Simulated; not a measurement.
**HfIr3: response to strain**

Aim: deform HfIr3 (zz strain of +2 %) and compute stress, forces and field gradients with LAPW, PAW and all-electron datasets made for the crystal.

Program: an electronic-structure code. Level of theory: DFT LDA, scalar-relativistic. These are calculated values, not measurements.

### 1 The starting structure

Symmetry: Pm-3m, No. 221, cubic system. Conventional cell: a = 3.926 Å, b = 3.926 Å, c = 3.926 Å, α = 90.00°, β = 90.00°, γ = 90.00°. Around Hf (site symmetry m-3m) lie 12 Ir at 2.78 Å. Ir (site symmetry 4/mmm) has 4 Hf at 2.78 Å and 8 Ir at 2.78 Å in its first shell of neighbours.

Structure file:

```
CELL_PARAMETERS angstrom
3.92600 0.00000 0.00000
0.00000 3.92600 0.00000
0.00000 0.00000 3.92600
ATOMIC_POSITIONS crystal
Hf 0.00000 0.00000 0.00000
Ir 0.00000 0.50000 0.50000
Ir 0.50000 0.00000 0.50000
Ir 0.50000 0.50000 0.00000
```

Atoms are numbered in the order of the input: Hf1, Ir2, Ir3, Ir4.

### 2 After the deformation

Space group Pm-3m before, P4/mmm after.

### 3 All-electron LAPW

Contents of input.yaml:

```yaml
crystal:
  lattice:
    - [3.926, 0.0, 0.0]
    - [0.0, 3.926, 0.0]
    - [0.0, 0.0, 4.00452]
  atoms:
    - { symbol: Hf, position: [0.0, 0.0, 0.0] }
    - { symbol: Ir, position: [0.0, 0.5, 0.5] }
    - { symbol: Ir, position: [0.5, 0.0, 0.5] }
    - { symbol: Ir, position: [0.5, 0.5, 0.0] }
kpoints:
  mp_grid: { grid: [11, 11, 11] }
  band_path:
    path:
      - [0.0, 0.0, 0.0]
      - [0.0, 0.5, 0.0]
      - [0.5, 0.5, 0.0]
      - [0.0, 0.0, 0.0]
      - [0.0, 0.0, 0.5]
      - [0.0, 0.5, 0.5]
      - [0.5, 0.5, 0.5]
      - [0.0, 0.0, 0.5]
      - [0.0, 0.5, 0.0]
    npoints: 5
scf:
  occupations: { method: fermi_dirac, width: 0.05 }
hamiltonian:
  xc: lda
  pseudopotentials: { kind: all_electron, lapw: { basis_error: 0.001 } }
output:
  forces: true
  stress: true
  eigenvalues: true
```

On the command line:

```bash
$ dft run input.yaml --threads 1 --pin off --max-ram 4096MiB --backend cpu --events-out ev --progress --plain --runs-dir out
```

Output:

```text
LAPW: plane waves up to 8.559 Å⁻¹, error target 1.0e-3 eV per atom; small_component_spin mean_spin; Hf in spheres of 1.411 Å, 42 of its electrons in bands, Dirac shells []; Ir in spheres of 1.365 Å, 41 of its electrons in bands, Dirac shells []
Engine: dft
Pseudopotentials: kind: all_electron
Pseudopotential: Hf, LAPW, valence charge 42, Koelling and Harmon's equation, gaussian nucleus
Pseudopotential: Ir, LAPW, valence charge 41, Koelling and Harmon's equation, gaussian nucleus
Functional definition: SPW92
  exchange = slater_x
  correlation = pw_c
Crystal: 4 atoms, lattice volume = 61.724 Å³
Basis set: ecut = 279.08342975992775 eV, 643 PW (Γ), exchange–correlation at level 2
Bands: 99, of which v1, the nominal top of the filled ones, is band 83 counted from 1 (82 counted from 0)
Symmetry: 16 space group operations
Space group: P4/mmm (ITA 123), of the structure as read, at distance tolerance 4.0e-5 Å
k-points: 126 of 1331
Non-local potential: Hf, projectors of the file, none
Non-local potential: Ir, projectors of the file, none
Initial density: superposition of atomic densities (chi_scale 0.1, normalization cell, long waves kept (reshape's long-wave potential 0.00 eV rms))
Initial wavefunctions: plane waves of lowest kinetic energy (no species holds an atomic orbital)
Functional: x = slater, c = lda
iter 1 solved again at ethr=1.60e-4 eV; its pass at ethr=1.00e-1 eV (dr2=2.63e-1 eV) is discarded
SCF iter   1: F=—  HF=-1864272.227113 eV  |F-HF|=—  |Δ(HF+E_count)|=         —  Δρ=2.39e-2  dr2=2.64e-1  ethr=1.60e-4  ⟨swp⟩=3.0  Hψ=76482  notcnv=0
preconditioner: auto → Kerker (q_TF=auto, 3.214 Å⁻¹)  [metal: Δε(μ)=0.013 eV  Ē_g=16.606 eV  σ=0.050 eV  W_gap=0.06  n_scr=32 (ndim 8)  ℏωp=33.8 eV  f_vac=0.000  D(μ)=2.89/eV (n_scr^D=26)]
SCF iter   2: F=—  HF=-1864271.848545 eV  |F-HF|=—  |Δ(HF+E_count)|=   3.79e-1  Δρ=1.57e-2  dr2=2.43e-1  ethr=1.60e-4  ⟨swp⟩=2.0  Hψ=38708  notcnv=0
SCF iter   3: F=—  HF=-1864271.766844 eV  |F-HF|=—  |Δ(HF+E_count)|=   8.17e-2  Δρ=9.43e-3  dr2=6.30e-2  ethr=1.47e-4  ⟨swp⟩=2.0  Hψ=36779  notcnv=0
SCF iter   4: F=—  HF=-1864271.746742 eV  |F-HF|=—  |Δ(HF+E_count)|=         —  Δρ=5.92e-3  dr2=3.59e-2  ethr=3.82e-5  ⟨swp⟩=2.0  Hψ=36627  notcnv=0
the basis was enlarged: its passes take 1.6 MiB over the memory plan, 1 of 1 planned eigensolver slots
SCF iter   5: F=—  HF=-1864271.745784 eV  |F-HF|=—  |Δ(HF+E_count)|=   9.58e-4  Δρ=4.73e-3  dr2=2.56e-2  ethr=2.18e-5  ⟨swp⟩=2.0  Hψ=34307  notcnv=0
SCF iter   6: F=—  HF=-1864271.742469 eV  |F-HF|=—  |Δ(HF+E_count)|=   3.31e-3  Δρ=2.31e-3  dr2=6.49e-3  ethr=1.55e-5  ⟨swp⟩=2.0  Hψ=34782  notcnv=0
iter 7 solved again at ethr=3.16e-7 eV; its pass at ethr=3.93e-6 eV (dr2=5.22e-4 eV) is discarded
SCF iter   7: F=—  HF=-1864271.741799 eV  |F-HF|=—  |Δ(HF+E_count)|=   6.70e-4  Δρ=6.81e-4  dr2=5.21e-4  ethr=3.16e-7  ⟨swp⟩=2.0  Hψ=62052  notcnv=0
SCF iter   8: F=—  HF=-1864271.741763 eV  |F-HF|=—  |Δ(HF+E_count)|=   3.59e-5  Δρ=4.16e-4  dr2=1.92e-4  ethr=3.16e-7  ⟨swp⟩=2.0  Hψ=36646  notcnv=0
SCF iter   9: F=—  HF=-1864271.741726 eV  |F-HF|=—  |Δ(HF+E_count)|=   3.64e-5  Δρ=1.39e-4  dr2=1.92e-5  ethr=1.16e-7  ⟨swp⟩=2.0  Hψ=36646  notcnv=0
SCF iter  10: F=—  HF=-1864271.741723 eV  |F-HF|=—  |Δ(HF+E_count)|=   3.49e-6  Δρ=7.04e-5  dr2=5.66e-6  ethr=1.16e-8  ⟨swp⟩=2.0  Hψ=36646  notcnv=0
SCF iter  11: F=—  HF=-1864271.741722 eV  |F-HF|=—  |Δ(HF+E_count)|=   1.25e-6  Δρ=2.93e-5  dr2=7.78e-7  ethr=3.43e-9  ⟨swp⟩=2.0  Hψ=36649  notcnv=0
SCF iter  12: F=—  HF=-1864271.741721 eV  |F-HF|=—  |Δ(HF+E_count)|=   5.27e-7  Δρ=1.49e-5  dr2=1.36e-7  ethr=4.72e-10  ⟨swp⟩=2.1  Hψ=36656  notcnv=0
SCF iter  13: F=-1864271.741721 eV  HF=-1864271.741721 eV  |F-HF|=9.20e-8  |Δ(HF+E_count)|=   2.63e-8  Δρ=6.78e-6  dr2=4.87e-8  ethr=8.26e-11  ⟨swp⟩=2.0  Hψ=36646  notcnv=0
SCF 1 converged in 13 iterations: F = -1864271.741721 eV  dr2 = 4.87e-8
NSCF: frozen V_eff on 41 k-points
SCF converged after 13 iterations
Free energy (F): -1864271.741721 eV
Harris-Foulkes:  -1864271.741721 eV  (|F-HF|=9.20e-8)
Internal energy: -1864271.717677 eV  (E = F + TS)
E sigma→0 (E₀):  -1864271.729699 eV
Entropy (-TS):   -0.024044 eV (-6.011 meV/atom)
Fermi energy:    28.267906 eV
--- Per-component energies (eV) ---
  E_band       = -12449.994165
  E_kinetic    = 2101185.522989
  E_xc         = -35773.942228
  E_electrostatic = -3929683.298438  (all electrons and nuclei)
  E_smearing   = -0.024044  (= −TS)
  E_closure    = 0.000000  (closes the sum)
  E_atoms      = -1864228.364019  (free atoms, spherical and without spin; not in F)
  Σ components = -1864271.741721   (vs F -1864271.741721, Δ=0.00e0)
  Basis errors (estimates in eV, not in F): energy 2.3e-4 per atom: plane waves 2.0e-4 (1.0e-4 summed), levels above the bands 8.2e-119, relativity 1.3e-8, radial functions 3.3e-5, core shells 3.5e-7; eigenvalues (radial functions only) 2.3e-6; not estimated: angular momenta, meshes, grids; target (lapw.basis_error) 1.0e-3; muffin-tin radii Hf 1.411 Å, Ir 1.365 Å
--- Forces (eV/Å), atoms counted from 1 ---
  atom   1  Hf     0.00000000     0.00000000     0.00000000
  atom   2  Ir    -0.00000000     0.00000000     0.00000000
  atom   3  Ir     0.00000000     0.00000000     0.00000000
  atom   4  Ir    -0.00000000     0.00000000     0.00000000
  max |Σ_I F_I| component: 3.94e-29 eV/Å
--- Stress (GPa, compression-positive) ---
      -10.463380       0.000000       0.000000
        0.000000     -10.463380       0.000000
        0.000000       0.000000     -14.296303
  P = ⅓ Tr σ = -11.7410 GPa (-117.410 kbar)
--- Band table (eV; the first three rows and the last of 126) ---
  k-point 0: bands = ["-343.5636", "-343.5636", "-343.5630", "-256.0068", "-256.0068", "-256.0053", "-256.0053", "-255.9928", "-255.9928", "-255.9899", "-255.9899", "-255.9841", "-255.9450", "-255.9450", "-255.9412", "-255.9372", "-255.9372", "-255.9181", "-171.9499", "-171.9485", "-171.9422", "-171.9422", "-171.9418", "-63.7112", "-63.6682", "-63.6648", "-32.8880", "-28.1646", "-28.1646", "-28.1544", "-28.1340", "-28.1310", "-28.1234", "-28.1195", "-28.1195", "-28.1167", "-28.1151", "-28.1044", "-28.1044", "-28.0878", "-28.0878", "-28.0875", "-28.0864", "-28.0851", "-28.0851", "-28.0800", "-28.0800", "-28.0694", "-20.7075", "-20.7075", "-20.6956", "-20.4408", "-20.4408", "-20.4343", "-20.3096", "-20.3096", "-20.3053", "-1.6202", "-1.6183", "-1.6183", "17.1266", "17.1272", "17.1272", "17.1319", "17.1321", "17.1321", "17.1380", "18.8521", "22.0389", "22.0473", "22.0723", "22.6449", "22.6449", "22.6575", "25.8986", "26.1166", "26.1166", "28.1385", "28.3905", "29.5395", "30.0344", "30.0344", "30.2191", "30.9111", "31.2939", "31.2939", "32.8417", "33.0112", "34.7909", "34.7909", "35.0011", "39.2535", "39.5599", "39.5599", "39.7595", "39.8688", "41.2264", "41.3812", "41.5986"]
  k-point 1: bands = ["-343.5636", "-343.5636", "-343.5630", "-256.0068", "-256.0068", "-256.0053", "-256.0053", "-255.9928", "-255.9928", "-255.9899", "-255.9899", "-255.9841", "-255.9450", "-255.9450", "-255.9412", "-255.9372", "-255.9372", "-255.9181", "-171.9499", "-171.9485", "-171.9422", "-171.9422", "-171.9418", "-63.7106", "-63.6682", "-63.6655", "-32.8881", "-28.1646", "-28.1646", "-28.1544", "-28.1340", "-28.1310", "-28.1234", "-28.1195", "-28.1195", "-28.1167", "-28.1151", "-28.1044", "-28.1044", "-28.0878", "-28.0878", "-28.0875", "-28.0864", "-28.0851", "-28.0851", "-28.0800", "-28.0800", "-28.0694", "-20.7034", "-20.7034", "-20.6879", "-20.4422", "-20.4422", "-20.4346", "-20.3134", "-20.3123", "-20.3123", "-1.6268", "-1.6196", "-1.6196", "17.1254", "17.1268", "17.1268", "17.1304", "17.1319", "17.1319", "17.1374", "18.9708", "22.0873", "22.1313", "22.1670", "22.7028", "22.7252", "22.7252", "25.8216", "26.1692", "26.1692", "28.0318", "28.4017", "29.4158", "29.4386", "29.4386", "30.2195", "30.3039", "31.6325", "31.6325", "32.9075", "32.9239", "34.8171", "34.8171", "34.9805", "38.2335", "39.7666", "39.7666", "40.1279", "40.7332", "41.0640", "41.7437", "41.7437"]
  k-point 2: bands = ["-343.5636", "-343.5636", "-343.5630", "-256.0068", "-256.0068", "-256.0053", "-256.0053", "-255.9928", "-255.9928", "-255.9899", "-255.9899", "-255.9841", "-255.9450", "-255.9450", "-255.9412", "-255.9372", "-255.9372", "-255.9181", "-171.9499", "-171.9485", "-171.9422", "-171.9422", "-171.9418", "-63.7086", "-63.6681", "-63.6674", "-32.8882", "-28.1645", "-28.1645", "-28.1543", "-28.1339", "-28.1310", "-28.1235", "-28.1195", "-28.1195", "-28.1167", "-28.1151", "-28.1044", "-28.1044", "-28.0878", "-28.0878", "-28.0875", "-28.0864", "-28.0851", "-28.0851", "-28.0801", "-28.0801", "-28.0694", "-20.6919", "-20.6919", "-20.6653", "-20.4467", "-20.4467", "-20.4356", "-20.3370", "-20.3196", "-20.3196", "-1.6443", "-1.6230", "-1.6230", "17.1222", "17.1257", "17.1257", "17.1266", "17.1316", "17.1316", "17.1357", "19.3188", "22.2125", "22.3709", "22.4419", "22.8355", "22.9640", "22.9640", "25.6056", "26.3132", "26.3132", "27.7271", "28.4158", "28.4505", "28.4505", "29.0638", "29.0816", "30.2203", "31.7153", "31.7153", "32.6899", "32.7112", "34.9295", "35.1989", "35.1989", "37.2771", "40.0426", "40.0530", "40.0530", "41.2556", "42.3268", "42.3268", "42.4699"]
  k-point 125: bands = ["-343.5636", "-343.5636", "-343.5630", "-256.0068", "-256.0068", "-256.0053", "-256.0053", "-255.9928", "-255.9928", "-255.9899", "-255.9899", "-255.9841", "-255.9450", "-255.9450", "-255.9412", "-255.9372", "-255.9372", "-255.9181", "-171.9499", "-171.9485", "-171.9422", "-171.9422", "-171.9418", "-63.6844", "-63.6838", "-63.6756", "-32.8859", "-28.1668", "-28.1630", "-28.1533", "-28.1325", "-28.1324", "-28.1242", "-28.1212", "-28.1173", "-28.1162", "-28.1161", "-28.1042", "-28.1042", "-28.0890", "-28.0872", "-28.0872", "-28.0867", "-28.0865", "-28.0837", "-28.0798", "-28.0798", "-28.0693", "-20.8406", "-20.6563", "-20.6376", "-20.6373", "-20.3547", "-20.3444", "-20.3106", "-20.3100", "-20.2948", "-1.6559", "-1.6538", "-1.6472", "17.1260", "17.1260", "17.1277", "17.1302", "17.1303", "17.1311", "17.1334", "21.7535", "21.8156", "21.8170", "22.3299", "25.1178", "25.1638", "25.3358", "25.8724", "26.0095", "26.0804", "26.5055", "26.7720", "27.9145", "28.5492", "28.5658", "28.9374", "29.5823", "30.0191", "30.0457", "31.9975", "32.1027", "32.3770", "33.8257", "33.9586", "37.9862", "38.0760", "38.3252", "38.6791", "42.0248", "42.0329", "42.0863", "42.2072"]
```

Wall time 3.1 min (1 thread of Intel Xeon 6975P-C (Granite Rapids), shared host); peak memory 1.8 GiB.

In short: pressure -11.74 GPa; no gap.

(Continued in part 2 of 2.)
